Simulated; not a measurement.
# YSi2Ir2: structure and electronic properties, part 2 of 3

This session takes YSi2Ir2 and sets out to find the equilibrium cell and compute bands, density of states and charges.

DFT LDA, scalar-relativistic, plane waves, PAW. Earlier steps stand in the parts before.

## (4) The relaxation

The COD entry's cell or inner coordinates are ideal or old and differ from later refinements, so a difference from it is no clean test against experiment.

Contents of input.yaml:

```yaml
crystal:
  lattice:
    - [-2.0057569665, 2.0057569665, 4.92180848]
    - [2.0057569665, -2.0057569665, 4.92180848]
    - [2.0057569665, 2.0057569665, -4.92180848]
  atoms:
    - { symbol: "Y", position: [0.0, 0.0, 0.0] }
    - { symbol: Si, position: [0.3787540764, 0.3787540764, 0.0] }
    - { symbol: Si, position: [0.6212459236, 0.6212459236, 0.0] }
    - { symbol: Ir, position: [0.75, 0.25, 0.5] }
    - { symbol: Ir, position: [0.25, 0.75, 0.5] }
basis:
  ecutwfc: 420
kpoints:
  mp_grid: { grid: [12, 12, 12] }
hamiltonian:
  xc: lda
scf:
  occupations: { method: gaussian, width: 0.1 }
output:
  forces: true
  stress: true
  eigenvalues: true
  write_density: true
  write_potential: true
  elf: true
  volumetric_format: npy
relax:
  adjacent_minimum: "off"
  f_tol: 0.005
  max_steps: 80
  cell: { stress_tol: 0.05 }
```

The run is started by

```console
dft run input.yaml --threads 2 --pin off --max-ram 5120MiB --backend cpu --events-out ev --progress --plain --runs-dir out
```

Output:

```text
Warning: RAYON_NUM_THREADS=2 ignored (pool sized by the plan → 2); use --threads N
Engine: dft, x86_64-unknown-linux-gnu
Pseudopotentials: kind: paw
Pseudopotential: Y, paw, valence charge 11, recommended cutoff 420 eV (normal), Y.paw
Pseudopotential: Si, paw, valence charge 4, recommended cutoff 420 eV (normal), Si.paw
Pseudopotential: Ir, paw, valence charge 17, recommended cutoff 420 eV (normal), Ir.paw
Functional definition: SPW92
  exchange = slater_x
  correlation = pw_c
Crystal: 5 atoms, lattice volume = 79.203 Å³
Basis set: ecut = 420 eV, 1533 PW (Γ)
Bands: 32, of which v1, the nominal top of the filled ones, is band 27 counted from 1 (26 counted from 0)
Symmetry: 16 space group operations
Space group: I4/mmm (ITA 139), of the structure as read, at distance tolerance 4.3e-5 Å
k-points: 163 of 1728
Non-local potential: Y, projectors of the file, l = 0: 3, l = 1: 2, l = 2: 2, l = 3: 1
Non-local potential: Si, projectors of the file, l = 0: 2, l = 1: 2, l = 2: 2
Non-local potential: Ir, projectors of the file, l = 0: 3, l = 1: 2, l = 2: 2, l = 3: 1
PAW form: soft (Blöchl's): semilocal exchange-correlation on the pseudo side does not see the compensation charge
PAW frozen core: Y, regenerated for the run's functional, and the local potential with it (the file was generated under x = pbe(κ = 0.804, μ = 0.2195149727645171), c = pbe(β = 0.06672455060314922))
PAW frozen core: Si, regenerated for the run's functional, and the local potential with it (the file was generated under x = pbe(κ = 0.804, μ = 0.2195149727645171), c = pbe(β = 0.06672455060314922))
PAW frozen core: Ir, regenerated for the run's functional, and the local potential with it (the file was generated under x = pbe(κ = 0.804, μ = 0.2195149727645171), c = pbe(β = 0.06672455060314922))
PAW one-centre angular grid: Y, 590 points (default); XC on 64 Gauss nodes
PAW one-centre angular grid: Si, 110 points (default); XC on 64 Gauss nodes
PAW one-centre angular grid: Ir, 590 points (default); XC on 64 Gauss nodes
Initial density: superposition of atomic densities (neutral atoms: chi_scale 0, normalization atom), corrected by the library's trained network
Initial wavefunctions: pseudopotential atomic-orbital guess
Functional: x = slater, c = lda
SCF iter   1: F=—  HF=-28295.352001 eV  |F-HF|=—  |Δ(HF+E_count)|=         —  Δρ=6.29e-3  dr2=2.53e-2  ethr=1.77e-3  ⟨swp⟩=5.5  Hψ=20829  notcnv=0
preconditioner: auto → Kerker (q_TF=auto, 2.552 Å⁻¹)  [metal: Δε(μ)=0.008 eV  Ē_g=10.096 eV  σ=0.100 eV  W_gap=0.05  n_scr=22 (ndim 8)  ℏωp=24.7 eV  f_vac=0.000  D(μ)=1.71/eV (n_scr^D=10)]
SCF iter   2: F=—  HF=-28295.349598 eV  |F-HF|=—  |Δ(HF+E_count)|=   2.40e-3  Δρ=3.29e-3  dr2=5.84e-3  ethr=4.77e-5  ⟨swp⟩=1.5  Hψ=6742  notcnv=0
SCF iter   3: F=—  HF=-28295.348794 eV  |F-HF|=—  |Δ(HF+E_count)|=   8.05e-4  Δρ=5.03e-4  dr2=1.64e-4  ethr=1.10e-5  ⟨swp⟩=2.1  Hψ=6500  notcnv=0
SCF iter   4: F=—  HF=-28295.348772 eV  |F-HF|=—  |Δ(HF+E_count)|=   2.15e-5  Δρ=8.20e-5  dr2=3.84e-6  ethr=3.10e-7  ⟨swp⟩=2.2  Hψ=7054  notcnv=0
SCF iter   5: F=—  HF=-28295.348773 eV  |F-HF|=—  |Δ(HF+E_count)|=   6.40e-7  Δρ=1.16e-5  dr2=1.50e-7  ethr=7.24e-9  ⟨swp⟩=2.1  Hψ=7696  notcnv=0
SCF iter   6: F=-28295.348773 eV  HF=-28295.348773 eV  |F-HF|=1.91e-9  |Δ(HF+E_count)|=   2.98e-8  Δρ=2.29e-6  dr2=4.39e-9  ethr=1.89e-10  ⟨swp⟩=10.9  Hψ=32684  notcnv=0
SCF 1 converged in 6 iterations: F = -28295.348773 eV  dr2 = 4.39e-9
relax step   1: F+E_penalty+E_count = -28295.34877273 eV  Δ(F+E_penalty+E_count) = +0.000e0 eV  max|allowed force component| = 3.484e-2 eV/Å  Δτ_max = 0.0000 Å  P = +0.185 GPa  Ω = 79.203 Å³  (6 SCF iters, dr2 threshold 1.00e-7 eV, accepted)
Crystal: 5 atoms, lattice volume = 79.302 Å³
Initial density: handed on by an earlier stage of this run
Initial wavefunctions: those handed on with the density
iter 1 solved again at ethr=3.83e-8 eV; its pass at ethr=3.10e-3 eV (dr2=2.03e-5 eV) is discarded
SCF iter   1: F=—  HF=-28295.348816 eV  |F-HF|=—  |Δ(HF+E_count)|=         —  Δρ=1.86e-4  dr2=3.03e-5  ethr=3.83e-8  ⟨swp⟩=3.0  Hψ=25826  notcnv=0
preconditioner: auto → Kerker (q_TF=auto, 2.551 Å⁻¹)  [metal: Δε(μ)=0.011 eV  Ē_g=10.079 eV  σ=0.100 eV  W_gap=0.06  n_scr=22 (ndim 8)  ℏωp=24.7 eV  f_vac=0.000  D(μ)=1.71/eV (n_scr^D=10)]
SCF iter   2: F=—  HF=-28295.348810 eV  |F-HF|=—  |Δ(HF+E_count)|=   6.38e-6  Δρ=9.58e-5  dr2=8.40e-6  ethr=3.83e-8  ⟨swp⟩=2.3  Hψ=7452  notcnv=0
SCF iter   3: F=—  HF=-28295.348807 eV  |F-HF|=—  |Δ(HF+E_count)|=   2.57e-6  Δρ=1.41e-5  dr2=2.37e-7  ethr=1.59e-8  ⟨swp⟩=2.0  Hψ=7457  notcnv=0
iter 4 did not close the SCF: its close was put off for the readings that it lacked (scf_convergence_deferred on its scf_iter line)
SCF iter   4: F=-28295.348807 eV  HF=-28295.348807 eV  |F-HF|=1.11e-8  |Δ(HF+E_count)|=   7.64e-8  Δρ=3.09e-6  dr2=1.60e-8  ethr=4.47e-10  ⟨swp⟩=2.0  Hψ=7557  notcnv=0
iter 5 did not close the SCF: its close was put off for the readings that it lacked (scf_convergence_deferred on its scf_iter line)
SCF iter   5: F=-28295.348807 eV  HF=-28295.348807 eV  |F-HF|=9.20e-10  |Δ(HF+E_count)|=   3.67e-9  Δρ=7.03e-7  dr2=1.16e-9  ethr=3.02e-11  ⟨swp⟩=2.0  Hψ=7824  notcnv=0
SCF iter   6: F=-28295.348807 eV  HF=-28295.348807 eV  |F-HF|=1.82e-11  |Δ(HF+E_count)|=  3.20e-10  Δρ=1.42e-7  dr2=2.91e-11  ethr=2.18e-12  ⟨swp⟩=4.9  Hψ=25127  notcnv=0
SCF 2 converged in 6 iterations: F = -28295.348807 eV  dr2 = 2.91e-11
relax step   2: F+E_penalty+E_count = -28295.34880701 eV  Δ(F+E_penalty+E_count) = -3.428e-5 eV  max|allowed force component| = 1.864e-2 eV/Å  Δτ_max = 0.0001 Å  P = -0.107 GPa  Ω = 79.302 Å³  energy of the carried Pulay correction = -2.383e-5 eV  (6 SCF iters, dr2 threshold 1.85e-7 eV, accepted)
Crystal: 5 atoms, lattice volume = 79.249 Å³
iter 1 solved again at ethr=2.50e-8 eV; its pass at ethr=3.10e-3 eV (dr2=1.33e-5 eV) is discarded
SCF iter   1: F=—  HF=-28295.348870 eV  |F-HF|=—  |Δ(HF+E_count)|=         —  Δρ=1.06e-4  dr2=1.54e-5  ethr=2.50e-8  ⟨swp⟩=2.0  Hψ=24043  notcnv=0
preconditioner: auto → Kerker (q_TF=auto, 2.551 Å⁻¹)  [metal: Δε(μ)=0.012 eV  Ē_g=10.080 eV  σ=0.100 eV  W_gap=0.07  n_scr=22 (ndim 8)  ℏωp=24.7 eV  f_vac=0.000  D(μ)=1.71/eV (n_scr^D=10)]
SCF iter   2: F=—  HF=-28295.348867 eV  |F-HF|=—  |Δ(HF+E_count)|=   2.41e-6  Δρ=5.04e-5  dr2=4.10e-6  ethr=2.50e-8  ⟨swp⟩=1.3  Hψ=5271  notcnv=0
SCF iter   3: F=—  HF=-28295.348866 eV  |F-HF|=—  |Δ(HF+E_count)|=   9.46e-7  Δρ=1.01e-5  dr2=2.70e-7  ethr=7.74e-9  ⟨swp⟩=2.1  Hψ=6411  notcnv=0
iter 4 did not close the SCF: its close was put off for the readings that it lacked (scf_convergence_deferred on its scf_iter line)
SCF iter   4: F=-28295.348866 eV  HF=-28295.348866 eV  |F-HF|=7.86e-9  |Δ(HF+E_count)|=   6.90e-8  Δρ=2.70e-6  dr2=1.02e-8  ethr=5.09e-10  ⟨swp⟩=2.0  Hψ=6672  notcnv=0
iter 5 did not close the SCF: its close was put off for the readings that it lacked (scf_convergence_deferred on its scf_iter line)
SCF iter   5: F=-28295.348866 eV  HF=-28295.348866 eV  |F-HF|=3.27e-10  |Δ(HF+E_count)|=   3.78e-9  Δρ=6.31e-7  dr2=5.09e-10  ethr=1.93e-11  ⟨swp⟩=2.0  Hψ=7443  notcnv=0
SCF iter   6: F=-28295.348866 eV  HF=-28295.348866 eV  |F-HF|=1.82e-11  |Δ(HF+E_count)|=  1.75e-10  Δρ=1.50e-7  dr2=2.79e-11  ethr=1.00e-12  ⟨swp⟩=4.4  Hψ=24965  notcnv=0
SCF 3 converged in 6 iterations: F = -28295.348866 eV  dr2 = 2.79e-11
relax step   3: F+E_penalty+E_count = -28295.34886631 eV  Δ(F+E_penalty+E_count) = -5.930e-5 eV  max|allowed force component| = 5.587e-3 eV/Å  Δτ_max = 0.0008 Å  P = +0.011 GPa  Ω = 79.249 Å³  energy of the carried Pulay correction = -1.113e-5 eV  (6 SCF iters, accepted)
Crystal: 5 atoms, lattice volume = 79.250 Å³
iter 1 solved again at ethr=1.12e-10 eV; its pass at ethr=3.10e-3 eV (dr2=5.95e-8 eV) is discarded
SCF iter   1: F=—  HF=-28295.348867 eV  |F-HF|=—  |Δ(HF+E_count)|=         —  Δρ=1.34e-5  dr2=9.66e-8  ethr=1.12e-10  ⟨swp⟩=3.0  Hψ=25351  notcnv=0
SCF iter   2: F=—  HF=-28295.348867 eV  |F-HF|=—  |Δ(HF+E_count)|=   2.52e-8  Δρ=6.94e-6  dr2=3.17e-8  ethr=1.12e-10  ⟨swp⟩=2.0  Hψ=7754  notcnv=0
iter 3 did not close the SCF: its close was put off for the readings that it lacked (scf_convergence_deferred on its scf_iter line)
SCF iter   3: F=-28295.348867 eV  HF=-28295.348867 eV  |F-HF|=3.57e-10  |Δ(HF+E_count)|=   1.12e-8  Δρ=8.92e-7  dr2=6.93e-10  ethr=5.98e-11  ⟨swp⟩=2.2  Hψ=7701  notcnv=0
iter 4 did not close the SCF: its close was put off for the readings that it lacked (scf_convergence_deferred on its scf_iter line)
SCF iter   4: F=-28295.348867 eV  HF=-28295.348867 eV  |F-HF|=7.28e-12  |Δ(HF+E_count)|=  1.96e-10  Δρ=1.30e-7  dr2=9.25e-12  ethr=1.31e-12  ⟨swp⟩=2.0  Hψ=7514  notcnv=0
iter 5 did not close the SCF: its close was put off for the readings that it lacked (scf_convergence_deferred on its scf_iter line)
SCF iter   5: F=-28295.348867 eV  HF=-28295.348867 eV  |F-HF|=7.28e-12  |Δ(HF+E_count)|=  7.28e-12  Δρ=2.79e-8  dr2=4.52e-13  ethr=1.00e-12  ⟨swp⟩=1.0  Hψ=5216  notcnv=0
iter 6 did not close the SCF: its close was put off for the readings that it lacked (scf_convergence_deferred on its scf_iter line)
SCF iter   6: F=-28295.348867 eV  HF=-28295.348867 eV  |F-HF|=1.46e-11  |Δ(HF+E_count)|=  3.64e-12  Δρ=5.01e-9  dr2=1.89e-14  ethr=1.00e-12  ⟨swp⟩=1.0  Hψ=5216  notcnv=0
SCF iter   7: F=-28295.348867 eV  HF=-28295.348867 eV  |F-HF|=3.64e-12  |Δ(HF+E_count)|=  3.64e-12  Δρ=1.29e-9  dr2=2.89e-15  ethr=1.00e-12  ⟨swp⟩=2.7  Hψ=15485  notcnv=0
SCF 4 converged in 7 iterations: F = -28295.348867 eV  dr2 = 2.89e-15
relax step   4: F+E_penalty+E_count = -28295.34886742 eV  Δ(F+E_penalty+E_count) = -1.106e-6 eV  max|allowed force component| = 8.089e-4 eV/Å  Δτ_max = 0.0002 Å  P = +0.002 GPa  Ω = 79.250 Å³  energy of the carried Pulay correction = -1.141e-5 eV  (7 SCF iters, accepted)
Initial wavefunctions: pseudopotential atomic-orbital guess (no wavefunctions were taken with the density)
iter 1 solved again at ethr=1.13e-7 eV; its pass at ethr=3.10e-3 eV (dr2=5.98e-5 eV) is discarded
SCF iter   1: F=—  HF=-28295.348881 eV  |F-HF|=—  |Δ(HF+E_count)|=         —  Δρ=1.53e-6  dr2=3.79e-10  ethr=1.13e-7  ⟨swp⟩=3.0  Hψ=34555  notcnv=0
eigensolver tolerance schedule: the retry pair's looser diagonalisation over-reported the residual by 157599.59 of it (diagonalisation noise at an unbounded share of the residual, at the tolerance the schedule requests for it); recorded, not acted on — ethr = c·dr2/N_el stays at c = 1.0e-1
SCF iter   2: F=—  HF=-28295.348882 eV  |F-HF|=—  |Δ(HF+E_count)|=   4.15e-8  Δρ=8.16e-7  dr2=9.45e-11  ethr=1.00e-12  ⟨swp⟩=4.0  Hψ=14070  notcnv=0
iter 3 did not close the SCF: its close was put off for the readings that it lacked (scf_convergence_deferred on its scf_iter line)
SCF iter   3: F=-28295.348882 eV  HF=-28295.348882 eV  |F-HF|=7.28e-12  |Δ(HF+E_count)|=  3.64e-12  Δρ=3.45e-7  dr2=2.05e-11  ethr=1.00e-12  ⟨swp⟩=1.0  Hψ=5216  notcnv=0
iter 4 did not close the SCF: its close was put off for the readings that it lacked (scf_convergence_deferred on its scf_iter line)
SCF iter   4: F=-28295.348882 eV  HF=-28295.348882 eV  |F-HF|=1.09e-11  |Δ(HF+E_count)|=  7.28e-12  Δρ=3.68e-8  dr2=1.36e-12  ethr=1.00e-12  ⟨swp⟩=1.0  Hψ=5216  notcnv=0
iter 5 did not close the SCF: its close was put off for the readings that it lacked (scf_convergence_deferred on its scf_iter line)
SCF iter   5: F=-28295.348882 eV  HF=-28295.348882 eV  |F-HF|=7.28e-12  |Δ(HF+E_count)|=  1.09e-11  Δρ=1.85e-8  dr2=4.94e-13  ethr=1.00e-12  ⟨swp⟩=1.0  Hψ=5216  notcnv=0
iter 6 did not close the SCF: its close was put off for the readings that it lacked (scf_convergence_deferred on its scf_iter line)
SCF iter   6: F=-28295.348882 eV  HF=-28295.348882 eV  |F-HF|=7.28e-12  |Δ(HF+E_count)|=  7.28e-12  Δρ=8.55e-9  dr2=6.59e-14  ethr=1.00e-12  ⟨swp⟩=1.0  Hψ=5216  notcnv=0
SCF iter   7: F=-28295.348882 eV  HF=-28295.348882 eV  |F-HF|=3.64e-12  |Δ(HF+E_count)|=  1.46e-11  Δρ=2.70e-9  dr2=6.69e-15  ethr=1.00e-12  ⟨swp⟩=2.2  Hψ=15495  notcnv=0
SCF 5 converged in 7 iterations: F = -28295.348882 eV  dr2 = 6.69e-15
relax step   5: F+E_penalty+E_count = -28295.34888154 eV  Δ(F+E_penalty+E_count) = -1.412e-5 eV  max|allowed force component| = 8.023e-4 eV/Å  Δτ_max = 0.0000 Å  P = +0.002 GPa  Ω = 79.250 Å³  stress off target by 4.22e-3 GPa  SCF on the basis re-selected at this cell (its energy is not comparable with the rows above)  (7 SCF iters)
basis re-selected at this cell: Δ(F+E_penalty+E_count) = -1.412e-5 eV, ΔP = -0.000 GPa vs the last step (what re-selecting the basis moved, of the pressure what is left beyond the Pulay correction that the steps carried, after the strain that the cell walked since its last selection, with what the two solves' SCF thresholds leave and, on support functions, any second-order correction that the steps lacked; it is no measure of the basis error at this ecutwfc). This SCF's stress stands 4.22e-3 GPa from its target on what of the cell is left free (relax.cell.stress_tol is 5.00e-2 GPa) and its largest allowed force component is 8.02e-4 eV/Å (relax.f_tol is 5.00e-3 eV/Å): within both
SCF converged after 7 iterations
Free energy (F): -28295.348882 eV
Harris-Foulkes:  -28295.348882 eV  (|F-HF|=3.64e-12)
Internal energy: -28295.340325 eV  (E = F + TS)
E sigma→0 (E₀):  -28295.344603 eV
Entropy (-TS):   -0.008556 eV (-1.711 meV/atom)
Fermi energy:    16.755142 eV
--- Per-component energies (eV) ---
  E_band       = -424.333267
  E_kinetic    = 1649.673664
  E_local      = -4303.701758  (includes V_loc(G=0)·N_el)
  E_nonlocal   = 265.682575
  E_hartree    = 1703.587566
  E_xc         = -822.181168
  E_vxc        = -903.032264  (∫ρ·V_xc dr)
  E_paw        = -21604.126199  (= ΣΔE_a)
  E_vpaw       = -540.130754  (= ΣTr[D̂ρ^β])
  E_aug_tail   = 0.000138  (compensation charges beyond the density's cutoff)
  E_ewald      = -5185.596596
  E_core_change = 1.321452  (= ΣΔE_core)
  E_smearing   = -0.008556  (= −TS)
  E_closure    = 0.000000  (closes the sum)
  Σ components = -28295.348882   (vs F -28295.348882, Δ=0.00e0)
--- Forces (eV/Å), atoms counted from 1 ---
  atom   1  Y     -0.00000000     0.00000000     0.00000000
  atom   2  Si     0.00000000     0.00000000     0.00080233
  atom   3  Si    -0.00000000     0.00000000    -0.00080233
  atom   4  Ir     0.00000000    -0.00000000     0.00000000
  atom   5  Ir     0.00000000     0.00000000     0.00000000
  max |Σ_I F_I| component: 1.95e-17 eV/Å
--- Stress (GPa, compression-positive) ---
        0.004216      -0.000000       0.000000
       -0.000000       0.004216       0.000000
       -0.000000      -0.000000      -0.001524
  P = ⅓ Tr σ = 0.0023 GPa (0.023 kbar)
--- Band table (eV; the first three rows and the last of 163) ---
  k-point 0: bands = ["-75.7443", "-75.7201", "-32.7808", "-32.7808", "-32.5318", "-32.5318", "-32.5033", "-32.4468", "-25.5096", "-5.6132", "-5.5873", "-5.5873", "4.7260", "7.9909", "9.4066", "10.9886", "11.2578", "11.2578", "13.2378", "13.9432", "13.9432", "14.2515", "14.5591", "15.5998", "15.5998", "15.6664", "16.0617", "17.5186", "19.1309", "19.1309", "19.3892", "20.3863"]
  k-point 1: bands = ["-75.7435", "-75.7209", "-32.7830", "-32.7628", "-32.5510", "-32.5302", "-32.5014", "-32.4487", "-25.5087", "-5.6118", "-5.5978", "-5.5944", "4.8759", "8.0583", "9.5364", "10.9231", "11.2857", "11.3607", "12.8932", "13.5393", "14.2705", "14.2900", "14.5577", "15.3148", "15.4781", "15.5528", "16.0020", "17.6526", "18.0146", "19.4148", "19.9506", "20.7447"]
  k-point 2: bands = ["-75.7413", "-75.7231", "-32.7890", "-32.7134", "-32.6032", "-32.5258", "-32.4960", "-32.4537", "-25.5064", "-5.6245", "-5.6138", "-5.6079", "5.2925", "8.2372", "9.7869", "10.7339", "11.5473", "11.6526", "12.4597", "12.5646", "14.2071", "14.4344", "14.6621", "14.8362", "15.0336", "15.4701", "15.8806", "17.2112", "17.8757", "20.1122", "20.1646", "21.2264"]
  k-point 162: bands = ["-75.7443", "-75.7201", "-32.7809", "-32.7809", "-32.5318", "-32.5318", "-32.5041", "-32.4467", "-25.5074", "-5.6455", "-5.5835", "-5.5835", "5.8900", "6.3782", "9.7744", "11.0303", "11.1786", "11.1786", "12.2717", "12.9903", "13.5100", "13.5100", "15.7692", "16.2607", "16.2607", "16.3863", "17.5184", "18.5922", "18.9304", "20.3827", "20.4504", "20.4504"]
--- Relaxed structure (4 steps of the walk, 4 accepted, 1 SCFs on fresh bases) ---
  F+E_penalty+E_count = -28295.34888154 eV   max|allowed force component| = 8.023e-4 eV/Å   (the final SCF, on the basis selected at the relaxed cell)
  cell:  # Å, volume = 79.2502 Å³
    - [-2.006803130060802, 2.006803130060802, 4.919609314055337]
    - [2.006803130060802, -2.006803130060802, 4.919609314055337]
    - [2.006803130060802, 2.006803130060802, -4.919609314055337]
  atoms:
    - { symbol: Y, position: [-1.1014266167519377e-21, -1.1014266167519642e-21, 2.1567015761508107e-35] }
    - { symbol: Si, position: [0.3788581466250896, 0.3788581466250896, -1.4898550099032284e-34] }
    - { symbol: Si, position: [0.6211418533749103, 0.6211418533749103, -2.24626221122449e-34] }
    - { symbol: Ir, position: [0.75, 0.25, 0.5] }
    - { symbol: Ir, position: [0.25, 0.75, 0.5] }
```

It took 1.9 min on 2 threads of Intel Xeon at 2.50GHz (Skylake/Cascade Lake), shared host; peak memory 0.64 GiB.

Relaxation path:

```csv
step,E - E(step 1) (eV/cell),largest force component (eV/Å),pressure (GPa),volume (Å³)
1,0.0000,0.0348,0.19,79.20
2,0.0000,0.0186,-0.11,79.30
3,-0.0001,0.0056,0.01,79.25
4,-0.0001,0.0008,0.00,79.25
5,-0.0001,0.0008,0.00,79.25
```

Step 1 is the start. Step 5 repeats the geometry before it on a plane-wave basis chosen anew for that cell, so its energy need not be comparable with the rows above.

Lengths and angles in the start's conventional setting:

|  | before | after | change |
| --- | --- | --- | --- |
| a (Å) | 4.012 | 4.014 | +0.1 % |
| b (Å) | 4.012 | 4.014 | +0.1 % |
| c (Å) | 9.844 | 9.839 | 0.0 % |
| volume (Å³/atom) | 15.84 | 15.85 | +0.1 % |
| shortest distance (Å) | 2.373 | 2.374 | 0.0 % |
| space group (0.01 Å) | I4/mmm | I4/mmm | same |

Forces and stress were held to the start's 16 operations: a distortion of lower symmetry was not tested.

Axes a, b and c in the maps are those of this run's conventional cell (a, b, c = 4.014, 4.014, 9.839 Å).

Density in a lattice plane of the grid's cell (edges 4.01 and 9.84 Å, at 0.000 of the third edge), which holds Y and Si and Ir.

Ten even steps from ' ' (0.09 e/Å³) to '@' (9.04 e/Å³):
```
--::              ::
                    
                    
      ..==##==..    
      ::%%@@%%::    
      ..==##==..    
                    
                    
                    
                    
                    
                    
                    
      ..==##==..    
      ::%%@@%%::    
      ..==##==..    
                    
                    
--::              ::
----..          ..--
```
Columns run along the first of these edges and rows up along the second, over one cell in 10 and 20 even steps from the bottom left corner. Atoms in the plane (fractional): Y at (0.00, 0.00), Si at (0.00, 0.38), Si at (0.00, 0.62), Ir at (0.50, 0.75), Ir at (0.50, 0.25).

ELF in the same plane.

Ten even steps from ' ' (0.06) to '@' (0.88):
```
@@@@**  ..::..  **@@
==::  ::------::  ::
    ::----------::  
....::==######==::..
::----++##--##++----
--++++==######==++++
..::##++------++##::
--..****==--==****..
####**==--::--==**##
@@@@**--......--**@@
####**==--::--==**##
--..****==--==****..
..::##++------++##::
--++++==######==++++
::----++##--##++----
....::==######==::..
    ::----------::  
==::  ::------::  ::
@@@@**  ..::..  **@@
--%%%%    ..    %%%%
```
Columns run along the first of these edges and rows up along the second, over one cell in 10 and 20 even steps from the bottom left corner. Atoms in the plane (fractional): Y at (0.00, 0.00), Si at (0.00, 0.38), Si at (0.00, 0.62), Ir at (0.50, 0.75), Ir at (0.50, 0.25).

Both are smooth fields of the valence electrons: close to the nuclei they are not physical.

Outside the cores ELF peaks at 0.88 on the Si–Si line, 1.2 Å from Si; 0.68 on the Si–Ir line, 0.9 Å from Si.

(Part 2 of 3 ends here.)
